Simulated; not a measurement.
# CoSi2(110) (Fm-3m bulk, slab 6 Å thick) with one Si vacancy in a 2 × 1 cell: what a tunnelling microscope would see

Aim: relax CoSi2(110) (Fm-3m bulk, slab 6 Å thick) with one Si vacancy in a 2 × 1 cell, then simulate its STM images at several biases.

Computed with an electronic-structure code (DFT PBE, scalar-relativistic, plane waves, PAW, unless a step's input says otherwise).

### Step 1. Starting point

Symmetry: Pm, No. 6, monoclinic system. The conventional cell has a = 5.365 Å, b = 7.587 Å, c = 22.690 Å, α = 90.00°, β = 90.00°, γ = 90.00°. Around Co (site symmetry m) lie 6 Si at 2.32 Å. Si (site symmetry 1) is surrounded by 3 Co at 2.32 Å. Co (site symmetry 1) has 8 Si at 2.32 Å as nearest neighbours. Si (site symmetry m) is surrounded by 4 Co at 2.32 Å. Only part of the 17 independent sites is listed.

Structure file:

```
Co Si
1.0
     7.58726    0.00000    0.00000
     0.00000    5.36500    0.00000
     0.00000    0.00000   22.69044
Co Si
8 15
Direct
  0.25000 0.50000 0.37461
  0.75000 0.50000 0.37461
  0.00000 0.00000 0.45820
  0.50000 0.00000 0.45820
  0.25000 0.50000 0.54180
  0.75000 0.50000 0.54180
  0.00000 0.00000 0.62539
  0.50000 0.00000 0.62539
  0.00000 0.75000 0.37461
  0.50000 0.75000 0.37461
  0.00000 0.25000 0.37461
  0.50000 0.25000 0.37461
  0.25000 0.25000 0.45820
  0.75000 0.25000 0.45820
  0.25000 0.75000 0.45820
  0.75000 0.75000 0.45820
  0.00000 0.75000 0.54180
  0.50000 0.75000 0.54180
  0.00000 0.25000 0.54180
  0.50000 0.25000 0.54180
  0.25000 0.25000 0.62539
  0.75000 0.25000 0.62539
  0.25000 0.75000 0.62539
```

Slab cut from the bulk at the bulk's listed lattice constants, lower half held.

### Step 2. Relaxing the atoms

Contents of input.yaml:

```yaml
crystal:
  lattice:
    - [7.58725576, 0.0, 0.0]
    - [0.0, 5.365, 0.0]
    - [0.0, 0.0, 22.6904417561]
  atoms:
    - { symbol: Co, position: [0.25, 0.5, 0.3746070743], spin: 3.0 }
    - { symbol: Co, position: [0.75, 0.5, 0.3746070743], spin: 3.0 }
    - { symbol: Si, position: [0.0, 0.75, 0.3746070743] }
    - { symbol: Si, position: [0.5, 0.75, 0.3746070743] }
    - { symbol: Si, position: [0.0, 0.25, 0.3746070743] }
    - { symbol: Si, position: [0.5, 0.25, 0.3746070743] }
    - { symbol: Co, position: [0.0, 0.0, 0.4582023546], spin: 3.0 }
    - { symbol: Co, position: [0.5, 0.0, 0.4582023546], spin: 3.0 }
    - { symbol: Si, position: [0.25, 0.25, 0.4582023546] }
    - { symbol: Si, position: [0.75, 0.25, 0.4582023546] }
    - { symbol: Si, position: [0.25, 0.75, 0.4582023546] }
    - { symbol: Si, position: [0.75, 0.75, 0.4582023546] }
    - { symbol: Co, position: [0.25, 0.5, 0.5417976454], spin: 3.0 }
    - { symbol: Co, position: [0.75, 0.5, 0.5417976454], spin: 3.0 }
    - { symbol: Si, position: [0.0, 0.75, 0.5417976454] }
    - { symbol: Si, position: [0.5, 0.75, 0.5417976454] }
    - { symbol: Si, position: [0.0, 0.25, 0.5417976454] }
    - { symbol: Si, position: [0.5, 0.25, 0.5417976454] }
    - { symbol: Co, position: [0.0, 0.0, 0.6253929257], spin: 3.0 }
    - { symbol: Co, position: [0.5, 0.0, 0.6253929257], spin: 3.0 }
    - { symbol: Si, position: [0.25, 0.25, 0.6253929257] }
    - { symbol: Si, position: [0.75, 0.25, 0.6253929257] }
    - { symbol: Si, position: [0.25, 0.75, 0.6253929257] }
basis:
  ecutwfc: 420.0
  fft_grid_basis: typed
kpoints:
  mp_grid: { grid: [4, 5, 1] }
hamiltonian:
  xc: pbe
  pseudopotentials: { kind: paw }
scf:
  occupations: { method: gaussian, width: 0.1 }
output:
  forces: true
  eigenvalues: true
  populations: true
efield:
  axis: 3
  dipole_correction: true
  ramp_width: 0.04
magnetization:
  spin_polarized: true
relax:
  adjacent_minimum: "off"
  f_tol: 0.04
  max_steps: 40
  constraints: [{ sites: [0, 1, 2, 3, 4, 5, 6, 7, 8, 9, 10, 11] }]
```

Started as:

```sh
$ dft run input.yaml --threads 4 --pin off --max-ram 8847MiB --backend cpu --events-out ev --progress --plain --runs-dir out
```

Standard output:

```text
Warning: RAYON_NUM_THREADS=4 ignored (pool sized by the plan → 4); use --threads N
Engine: dft, aarch64-unknown-linux-gnu
Pseudopotentials: kind: paw
Pseudopotential: Co, paw, valence charge 17, recommended cutoff 420 eV (normal), Co.paw
Pseudopotential: Si, paw, valence charge 4, recommended cutoff 420 eV (normal), Si.paw
Functional definition: PBE
  parameter kappa = 0.804
  parameter beta = 0.06672455060314922
  exchange = pbe_x(kappa = kappa, mu = beta*pi^2/3)
  correlation = pbe_c(beta = beta)
Crystal: 23 atoms, lattice volume = 923.629 Å³
Basis set: ecut = 420 eV, 17971 PW (Γ), exchange–correlation on 108×72×320 points (8 copies of the dense FFT grid, shifted against one another)
Bands: 133, of which v1, the nominal top of the filled ones, is band 98 counted from 1 (97 counted from 0)
Symmetry: 2 space group operations
k-points: 9 of 20 (time reversal used)
Non-local potential: Co, projectors of the file, l = 0: 3, l = 1: 2, l = 2: 3, l = 3: 1
Non-local potential: Si, projectors of the file, l = 0: 2, l = 1: 2, l = 2: 2
PAW form: soft (Blöchl's): semilocal exchange-correlation on the pseudo side does not see the compensation charge
PAW one-centre angular grid: Co, 590 points (default); XC on 64 Gauss nodes
PAW one-centre angular grid: Si, 110 points (default); XC on 64 Gauss nodes
Initial density: superposition of atomic densities (neutral atoms: chi_scale 0, normalization atom)
Starting moments: Σ|m| = 24 μB on 8 of 23 sites
Initial wavefunctions: pseudopotential atomic-orbital guess
Functional: x = pbe(κ = 0.804, μ = 0.2195149727645171), c = pbe(β = 0.06672455060314922)
SCF iter   1: F=—  HF=-50525.564314 eV  |F-HF|=—  |Δ(HF+E_count)|=         —  Δρ=5.43e-2 (↑5.43e-2 ↓3.26e-2)  dr2=2.18e1  dr2_m=1.39e1  M=12.443 μB ∫|m|=17.691 μB  β_m=0.62  ethr=3.10e-3  p=-0.000 e·Å  D=-1.47e-9 V/Å  ΔV_dip=0.00 eV  dr2_dipole=2.06e-1  V_vac-E_F(+/−)=6.74/6.74 eV  ⟨swp⟩=13.8  Hψ=14652  notcnv=0  defer=12
Mixer restart at iter 1: flushing history
efield: sawtooth ramp at fractional position 0.9800 (placed from the atoms, in the widest stretch of the axis that holds none; the zero of the levels goes with the place), width 0.0400; the density the first Hamiltonian is built on has a dipole p = -0.000 e·Å; the dipole correction subtracts the counter field D = -1.47e-9 V/Å, which shifts the + side's vacuum level by +0.00 eV against the − side's; the planar-averaged density in the ramp window peaks in size at 2.8e-6 e/Å³
preconditioner: auto → LDOS  [metal: Δε(μ)=0.006 eV  Ē_g=7.585 eV  σ=0.100 eV  W_gap=0.04  n_scr=148 (ndim 8)  ℏωp=14.0 eV  f_vac=0.572  D(μ)=26.83/eV (n_scr^D=178)]
spin=Collinear: LDOS preconditioning applied to the charge; magnetization (m = ρ↑ − ρ↓) channel mixes plain (no charge-response kernel on spin).
SCF iter   2: F=—  HF=-50529.496446 eV  |F-HF|=—  |Δ(HF+E_count)|=    3.93e0  Δρ=3.29e-2 (↑3.29e-2 ↓2.04e-2)  dr2=8.40e0  dr2_m=5.20e0  M=10.663 μB ∫|m|=16.110 μB  β_m=0.60  ethr=3.10e-3  p=0.042 e·Å  D=8.19e-3 V/Å  ΔV_dip=-0.19 eV  dr2_dipole=2.69e-2  V_vac-E_F(+/−)=6.00/6.19 eV  ⟨swp⟩=2.8  Hψ=3603  notcnv=0  defer=370
density mixer auto → msr1: a metal under ldos (density of states about μ 1.64 of a free-electron gas's, 148 screened modes)
SCF iter   3: F=—  HF=-50542.473382 eV  |F-HF|=—  |Δ(HF+E_count)|=    1.30e1  Δρ=1.52e-2 (↑1.52e-2 ↓1.03e-2)  dr2=3.45e-1  dr2_m=1.32e0  M=6.460 μB ∫|m|=10.793 μB  β_m=0.80  ethr=3.10e-3  p=0.060 e·Å  D=1.18e-2 V/Å  ΔV_dip=-0.27 eV  dr2_dipole=8.03e-3  V_vac-E_F(+/−)=4.81/5.07 eV  ⟨swp⟩=3.3  Hψ=3965  notcnv=0  defer=370
SCF iter   4: F=—  HF=-50546.912007 eV  |F-HF|=—  |Δ(HF+E_count)|=    4.44e0  Δρ=1.43e-2 (↑5.90e-3 ↓1.43e-2)  dr2=9.85e-1  dr2_m=7.75e-1  M=2.844 μB ∫|m|=5.050 μB  β_m=0.90  ethr=1.76e-4  p=0.099 e·Å  D=1.94e-2 V/Å  ΔV_dip=-0.44 eV  dr2_dipole=1.30e-1  V_vac-E_F(+/−)=4.46/4.90 eV  ⟨swp⟩=3.6  Hψ=6018  notcnv=0  defer=360
SCF iter   5: F=—  HF=-50547.104010 eV  |F-HF|=—  |Δ(HF+E_count)|=   1.92e-1  Δρ=8.54e-3 (↑8.54e-3 ↓6.02e-3)  dr2=8.56e-1  dr2_m=1.57e-1  M=1.649 μB ∫|m|=2.737 μB  β_m=0.95  ethr=1.76e-4  p=0.053 e·Å  D=1.03e-2 V/Å  ΔV_dip=-0.23 eV  dr2_dipole=6.06e-3  V_vac-E_F(+/−)=4.58/4.81 eV  ⟨swp⟩=2.6  Hψ=4719  notcnv=0  defer=360
SCF iter   6: F=—  HF=-50547.279566 eV  |F-HF|=—  |Δ(HF+E_count)|=   1.76e-1  Δρ=3.48e-3 (↑3.48e-3 ↓2.89e-3)  dr2=1.18e-1  dr2_m=5.04e-2  M=1.117 μB ∫|m|=2.010 μB  β_m=0.97  ethr=1.76e-4  p=0.047 e·Å  D=9.20e-3 V/Å  ΔV_dip=-0.21 eV  dr2_dipole=2.85e-4  V_vac-E_F(+/−)=4.69/4.90 eV  ⟨swp⟩=2.1  Hψ=4631  notcnv=0  defer=359
SCF iter   7: F=—  HF=-50547.357426 eV  |F-HF|=—  |Δ(HF+E_count)|=         —  Δρ=6.81e-3 (↑5.22e-3 ↓6.81e-3)  dr2=1.26e-1  dr2_m=2.65e-1  M=0.634 μB ∫|m|=1.050 μB  β_m=0.97  ethr=6.00e-5  p=0.042 e·Å  D=8.27e-3 V/Å  ΔV_dip=-0.19 eV  dr2_dipole=4.41e-5  V_vac-E_F(+/−)=4.74/4.93 eV  ⟨swp⟩=2.3  Hψ=4703  notcnv=0  defer=359
SCF iter   8: F=—  HF=-50547.339027 eV  |F-HF|=—  |Δ(HF+E_count)|=   1.84e-2  Δρ=2.11e-3 (↑2.08e-3 ↓2.11e-3)  dr2=3.86e-2  dr2_m=2.26e-2  M=0.191 μB ∫|m|=0.336 μB  β_m=0.99  ethr=6.00e-5  p=0.040 e·Å  D=7.82e-3 V/Å  ΔV_dip=-0.18 eV  dr2_dipole=1.53e-4  V_vac-E_F(+/−)=4.80/4.97 eV  ⟨swp⟩=2.2  Hψ=4418  notcnv=0  defer=359
SCF iter   9: F=—  HF=-50547.368094 eV  |F-HF|=—  |Δ(HF+E_count)|=   2.91e-2  Δρ=3.18e-3 (↑2.79e-3 ↓3.18e-3)  dr2=1.79e-1  dr2_m=4.23e-3  M=0.097 μB ∫|m|=0.152 μB  β_m=0.75  ethr=1.97e-5  p=0.037 e·Å  D=7.26e-3 V/Å  ΔV_dip=-0.16 eV  dr2_dipole=2.67e-5  V_vac-E_F(+/−)=4.80/4.96 eV  ⟨swp⟩=2.9  Hψ=5102  notcnv=0  defer=359  recentre
SCF iter  10: F=—  HF=-50547.330881 eV  |F-HF|=—  |Δ(HF+E_count)|=   3.72e-2  Δρ=5.90e-4 (↑3.59e-4 ↓5.90e-4)  dr2=1.76e-3  dr2_m=1.65e-3  M=0.062 μB ∫|m|=0.096 μB  β_m=0.85  ethr=1.97e-5  p=0.039 e·Å  D=7.56e-3 V/Å  ΔV_dip=-0.17 eV  dr2_dipole=4.89e-6  V_vac-E_F(+/−)=4.79/4.97 eV  ⟨swp⟩=2.2  Hψ=4561  notcnv=0  defer=359
SCF iter  11: F=—  HF=-50547.330875 eV  |F-HF|=—  |Δ(HF+E_count)|=   5.73e-6  Δρ=3.39e-4 (↑3.39e-4 ↓2.77e-4)  dr2=8.90e-4  dr2_m=5.02e-4  M=0.002 μB ∫|m|=0.042 μB  β_m=0.86  ethr=8.99e-7  p=0.039 e·Å  D=7.68e-3 V/Å  ΔV_dip=-0.17 eV  dr2_dipole=1.22e-6  V_vac-E_F(+/−)=4.78/4.96 eV  ⟨swp⟩=3.1  Hψ=5101  notcnv=0  defer=359
SCF iter  12: F=—  HF=-50547.330808 eV  |F-HF|=—  |Δ(HF+E_count)|=   6.64e-5  Δρ=1.79e-4 (↑8.35e-5 ↓1.79e-4)  dr2=1.75e-4  dr2_m=1.16e-4  M=0.002 μB ∫|m|=0.020 μB  β_m=0.86  ethr=4.54e-7  p=0.040 e·Å  D=7.74e-3 V/Å  ΔV_dip=-0.18 eV  dr2_dipole=2.18e-6  V_vac-E_F(+/−)=4.78/4.96 eV  ⟨swp⟩=2.3  Hψ=3927  notcnv=0  defer=359
SCF iter  13: F=—  HF=-50547.330806 eV  |F-HF|=—  |Δ(HF+E_count)|=   2.63e-6  Δρ=7.48e-5 (↑7.48e-5 ↓3.51e-5)  dr2=3.88e-5  dr2_m=1.65e-5  M=0.005 μB ∫|m|=0.009 μB  β_m=0.92  ethr=8.92e-8  p=0.040 e·Å  D=7.81e-3 V/Å  ΔV_dip=-0.18 eV  dr2_dipole=3.45e-10  V_vac-E_F(+/−)=4.78/4.95 eV  ⟨swp⟩=2.0  Hψ=3456  notcnv=0  defer=359
SCF iter  14: F=—  HF=-50547.330807 eV  |F-HF|=—  |Δ(HF+E_count)|=   1.11e-6  Δρ=2.25e-5 (↑2.25e-5 ↓2.06e-5)  dr2=1.11e-5  dr2_m=7.72e-7  M=0.000 μB ∫|m|=0.002 μB  β_m=0.80  ethr=1.98e-8  p=0.040 e·Å  D=7.84e-3 V/Å  ΔV_dip=-0.18 eV  dr2_dipole=6.63e-8  V_vac-E_F(+/−)=4.78/4.96 eV  ⟨swp⟩=2.6  Hψ=4509  notcnv=0  defer=359
SCF iter  15: F=—  HF=-50547.330808 eV  |F-HF|=—  |Δ(HF+E_count)|=   1.12e-6  Δρ=2.24e-5 (↑2.03e-5 ↓2.24e-5)  dr2=1.21e-5  dr2_m=9.39e-8  M=0.000 μB ∫|m|=0.001 μB  β_m=0.68  ethr=5.69e-9  p=0.040 e·Å  D=7.82e-3 V/Å  ΔV_dip=-0.18 eV  dr2_dipole=2.66e-7  V_vac-E_F(+/−)=4.78/4.96 eV  ⟨swp⟩=20.1  Hψ=15123  notcnv=0
SCF iter  16: F=-50547.330807 eV  HF=-50547.330808 eV  |F-HF|=1.12e-6  |Δ(HF+E_count)|=   1.99e-7  Δρ=6.91e-6 (↑6.00e-6 ↓6.91e-6)  dr2=1.47e-6  dr2_m=1.36e-8  M=-0.000 μB ∫|m|=0.001 μB  ethr=5.69e-9  p=0.040 e·Å  D=7.83e-3 V/Å  ΔV_dip=-0.18 eV  dr2_dipole=3.70e-8  V_vac-E_F(+/−)=4.78/4.96 eV  ⟨swp⟩=9.9  Hψ=7196  notcnv=0
WARN: the starting moments were not kept: the SCF closed with an absolute magnetisation of 5.2e-4 μB, where they sum to 24 μB in size (8 sites). That is at most 0.1 of that sum. Measured as dr2_m measures the in/out step, that magnetisation stands 2.3e-8 eV from none, at or under the dr2_threshold of 4.0e-5 eV: it is no larger than a step whose dr2_m would equal this threshold. The system may hold no moment; this SCF shows only that its start led to no more than that. To try another start: raise the starting moments (crystal.atoms[].spin, magnetization.per_species, magnetization.initial_magnetization, or on a non-collinear deck that types none of these the spinor_matrix: blocks that start its atoms; where the total moment is fixed, keep their sum and leave initial_magnetization as it is; typed ones take the place of any that the run laid by itself, positive ones on a crystal's lanthanoids without a Hubbard term where scf.initial_density.shell_occupations: [] is typed) or, if the notice of its spin-set hold's release reads "site moments contracting" or "site moments show no strong build", lengthen the hold (scf.mixing.spin_hold: { on: { confirm: 4 } }). Each may lead to a state that holds a moment. A second SCF, from the converged charge density, with the starting moments and any scf.initial_density.shell_occupations laid on it anew, would have followed, and was not run: the deck does not ask for one (magnetization.retry_lost_moments is false, the default). To let it run, set magnetization.retry_lost_moments: true and run the deck again, where that key's refused combinations let it; where memory then withholds it, that run's warning says so.
SCF 1 converged in 16 iterations: F = -50547.330807 eV  dr2 = 1.47e-6
relax step   1: F+E_penalty+E_count = -50547.33080675 eV  Δ(F+E_penalty+E_count) = +0.000e0 eV  max|allowed force component| = 6.988e-1 eV/Å  Δτ_max = 0.0000 Å  (16 SCF iters, dr2 threshold 4.00e-5 eV, accepted)
[... 19 lines left out ...]
relax step   2: F+E_penalty+E_count = -50547.45018037 eV  Δ(F+E_penalty+E_count) = -1.194e-1 eV  max|allowed force component| = 3.675e-1 eV/Å  Δτ_max = 0.1086 Å  (8 SCF iters, dr2 threshold 3.05e-5 eV, accepted)
[... 35 lines left out ...]
relax step   4: F+E_penalty+E_count = -50547.50773755 eV  Δ(F+E_penalty+E_count) = -9.919e-4 eV  max|allowed force component| = 1.539e-2 eV/Å  Δτ_max = 0.0065 Å  (10 SCF iters, accepted)
SCF converged after 10 iterations
Magnetization: -0.0000 μB (98.0000 up, 98.0000 down)
Absolute magnetization: 0.0000 μB (∫|ρ↑−ρ↓|, with the PAW one-centre terms)
Spin contamination: 0.0000 ħ² per cell (⟨S²⟩ above its minimum at these occupations)
Per-site moments (μB) at R_I (Å): [(-2.7301539084566526e-6, 0.9582841382943103), (-3.906122606749157e-6, 0.9582841382943103), (-2.3817358397841548e-7, 0.9582841382943105), (-2.3817358399405224e-7, 0.9582841382943105), (-2.750414800559084e-7, 0.9582841382943105), (-2.7504148003657946e-7, 0.9582841382943105), (-7.382226994035588e-7, 0.9545366871828384), (-7.382226994442293e-7, 0.9545366871828384), (8.782155684048836e-8, 0.9342989695299827), (1.3957601356938563e-7, 0.9582841382943105), (2.010060396160086e-8, 0.9535024111918413), (-3.742898817071038e-8, 0.9582841382943103), (-9.801853376164084e-8, 0.9342989695299827), (-1.824815250283405e-6, 0.9442156077383645), (-9.559812419499422e-8, 0.9389447178153132), (-9.559812419599417e-8, 0.9389447178153132), (-8.093187591885497e-8, 0.9418421032562282), (-8.093187590372315e-8, 0.9418421032562282), (-3.843685242894808e-6, 0.9341268073879776), (-3.843685242993619e-6, 0.9341268073879774), (1.4937688730081127e-7, 0.9341268073879774), (-7.68994322368686e-8, 0.9342831167062314), (1.410336635440799e-7, 0.9480442734437704)]
Free energy (F): -50547.507738 eV
Harris-Foulkes:  -50547.507738 eV  (|F-HF|=7.23e-9)
Internal energy: -50547.426299 eV  (E = F + TS)
E sigma→0 (E₀):  -50547.467018 eV
Entropy (-TS):   -0.081439 eV (-3.541 meV/atom)
Fermi energy:    0.856528 eV
Dipole field:    D = 0.008266 V/Å  (p = 0.042194 e·Å, saw-weighted, corrected)
Work function:   Φ+ = 4.7668 eV   Φ− = 4.9544 eV
Levels:          The Fermi level and band energies are counted from a zero that moves with the ramp; work functions are not
--- Per-component energies (eV) ---
  E_band       = -4605.177966
  E_kinetic    = 4295.171475
  E_local      = -181641.679895  (includes V_loc(G=0)·N_el)
  E_nonlocal   = 4009.857550
  E_hartree    = 87536.516671
  E_xc         = -2114.009409
  E_vxc        = -2362.085769  (∫ρ·V_xc dr)
  E_paw        = -19826.129387  (= ΣΔE_a)
  E_vpaw       = -3979.594592  (= ΣTr[D̂ρ^β])
  E_aug_tail   = 0.000925  (compensation charges beyond the density's cutoff)
  E_efield     = 0.000174  (sawtooth field / dipole correction)
  E_vefield    = 0.120803  (∫n·V_field dr)
  E_ewald      = 57192.845598
  E_smearing   = -0.081439  (= −TS)
  E_closure    = -0.000000  (closes the sum)
  Σ components = -50547.507738   (vs F -50547.507738, Δ=0.00e0)
--- Forces (eV/Å), atoms counted from 1 ---
  atom   1  Co     0.00000000    -0.02268485    -0.09666278
  atom   2  Co     0.00000000    -0.07002355     0.07890323
  atom   3  Si    -0.00789722     0.00401280     0.24457700
  atom   4  Si     0.00789722     0.00401280     0.24457700
  atom   5  Si     0.03516771    -0.01064876     0.27121555
  atom   6  Si    -0.03516771    -0.01064876     0.27121555
  atom   7  Co    -0.07110241     0.01647524     0.19948763
  atom   8  Co     0.07110241     0.01647524     0.19948763
  atom   9  Si     0.00000000    -0.09001678    -0.61174437
  atom  10  Si     0.00000000     0.20752749    -0.12513195
  atom  11  Si     0.00000000    -0.03789781    -0.32325354
  atom  12  Si     0.00000000    -0.01295003    -0.35570345
  atom  13  Co     0.00000000     0.00205506     0.00297366
  atom  14  Co     0.00000000     0.01539285     0.00540750
  atom  15  Si     0.00400283    -0.00463531    -0.00554719
  atom  16  Si    -0.00400283    -0.00463531    -0.00554719
  atom  17  Si     0.00510024     0.00723846    -0.01026005
  atom  18  Si    -0.00510024     0.00723846    -0.01026005
  atom  19  Co    -0.01366599    -0.00236840     0.01239552
  atom  20  Co     0.01366599    -0.00236840     0.01239552
  atom  21  Si     0.00000000    -0.00976031    -0.00475616
  atom  22  Si     0.00000000    -0.01290702     0.00611433
  atom  23  Si     0.00000000     0.01112095     0.00010202
  max |Σ_I F_I| component: 1.46e-5 eV/Å
--- Band table (eV; the first three rows and the last of 18) ---
[... 4 lines left out ...]
--- Relaxed structure (4 steps of the walk, 4 accepted, 0 SCFs on fresh bases) ---
  F+E_penalty+E_count = -50547.50773755 eV   max|allowed force component| = 1.539e-2 eV/Å
  atoms:
    - { symbol: Co, position: [0.25, 0.5, 0.3746070743] }
    - { symbol: Co, position: [0.7500000000000001, 0.5, 0.3746070743] }
    - { symbol: Si, position: [0.0, 0.7499999999999999, 0.3746070743] }
    - { symbol: Si, position: [0.5, 0.7499999999999999, 0.3746070743] }
    - { symbol: Si, position: [0.0, 0.25, 0.3746070743] }
    - { symbol: Si, position: [0.5, 0.25, 0.3746070743] }
    - { symbol: Co, position: [0.0, 0.0, 0.4582023546] }
    - { symbol: Co, position: [0.5, 0.0, 0.4582023546] }
    - { symbol: Si, position: [0.25, 0.25, 0.4582023546] }
    - { symbol: Si, position: [0.7500000000000001, 0.25, 0.4582023546] }
    - { symbol: Si, position: [0.25, 0.7499999999999999, 0.4582023546] }
    - { symbol: Si, position: [0.7500000000000001, 0.7499999999999999, 0.4582023546] }
    - { symbol: Co, position: [0.25, 0.492598018225348, 0.5398960085266494] }
    - { symbol: Co, position: [0.7500000000000001, 0.50326009845258, 0.5429440964627593] }
    - { symbol: Si, position: [0.0001479539895772028, 0.746756798991386, 0.5422071003668747] }
    - { symbol: Si, position: [0.4998520460104228, 0.746756798991386, 0.5422071003668747] }
    - { symbol: Si, position: [-0.00031593746090248417, 0.24628771759679072, 0.5419241221415034] }
    - { symbol: Si, position: [0.5003159374609025, 0.24628771759679072, 0.5419241221415034] }
    - { symbol: Co, position: [0.0036604490013167255, -0.003760937693215873, 0.6233392559428336] }
    - { symbol: Co, position: [0.49633955099868327, -0.003760937693215873, 0.6233392559428336] }
    - { symbol: Si, position: [0.25, 0.23431651040562995, 0.62076465261883] }
    - { symbol: Si, position: [0.7500000000000001, 0.2176089393669859, 0.6178777289135736] }
    - { symbol: Si, position: [0.25, 0.7436174029522616, 0.6219739971557733] }
--- Löwdin populations: 23 sites ---
  site symbol       q [e]    m [muB]
     0     Co     16.6522    -0.0000
     1     Co     16.6503    -0.0000
     2     Si      4.0695    -0.0000
     3     Si      4.0695    -0.0000
     4     Si      4.0591    -0.0000
     5     Si      4.0591    -0.0000
     6     Co     16.7083    -0.0000
     7     Co     16.7083    -0.0000
     8     Si      3.9267     0.0000
     9     Si      3.9110     0.0000
    10     Si      3.9345     0.0000
    11     Si      3.9436    -0.0000
    12     Co     16.7215    -0.0000
    13     Co     16.6886    -0.0000
    14     Si      3.9957    -0.0000
    15     Si      3.9957    -0.0000
    16     Si      3.9141    -0.0000
    17     Si      3.9141    -0.0000
    18     Co     16.6402    -0.0000
    19     Co     16.6402    -0.0000
    20     Si      3.9843     0.0000
    21     Si      4.1883    -0.0000
    22     Si      4.1001     0.0000
  spilling = 0.012884 (of n_electrons = 196.000000)
```

It took 15 min on 4 threads of Arm Neoverse N1, shared host; peak memory 3.4 GiB.

The steps of the relaxation:

| step | E - E(step 1) (eV/cell) | largest force component (eV/Å) |
| --- | --- | --- |
| 1 | 0.0000 | 0.6988 |
| 2 | -0.1194 | 0.3675 |
| 3 | -0.1759 | 0.0643 |
| 4 | -0.1769 | 0.0154 |

Step 1 is the start.

A dipole layer in the vacuum cancels the field that periodic copies would set up if the slab's two faces differ.

Atoms 1, 2, 3, 4, 5, 6, 7, 8, 9, 10, 11, 12, counted from 1, stay fixed.

From the log: work function 4.77 eV (top face), 4.95 eV (bottom face); dipole along +c 0.042 e·Å per cell.

(Continued in part 2 of 2.)
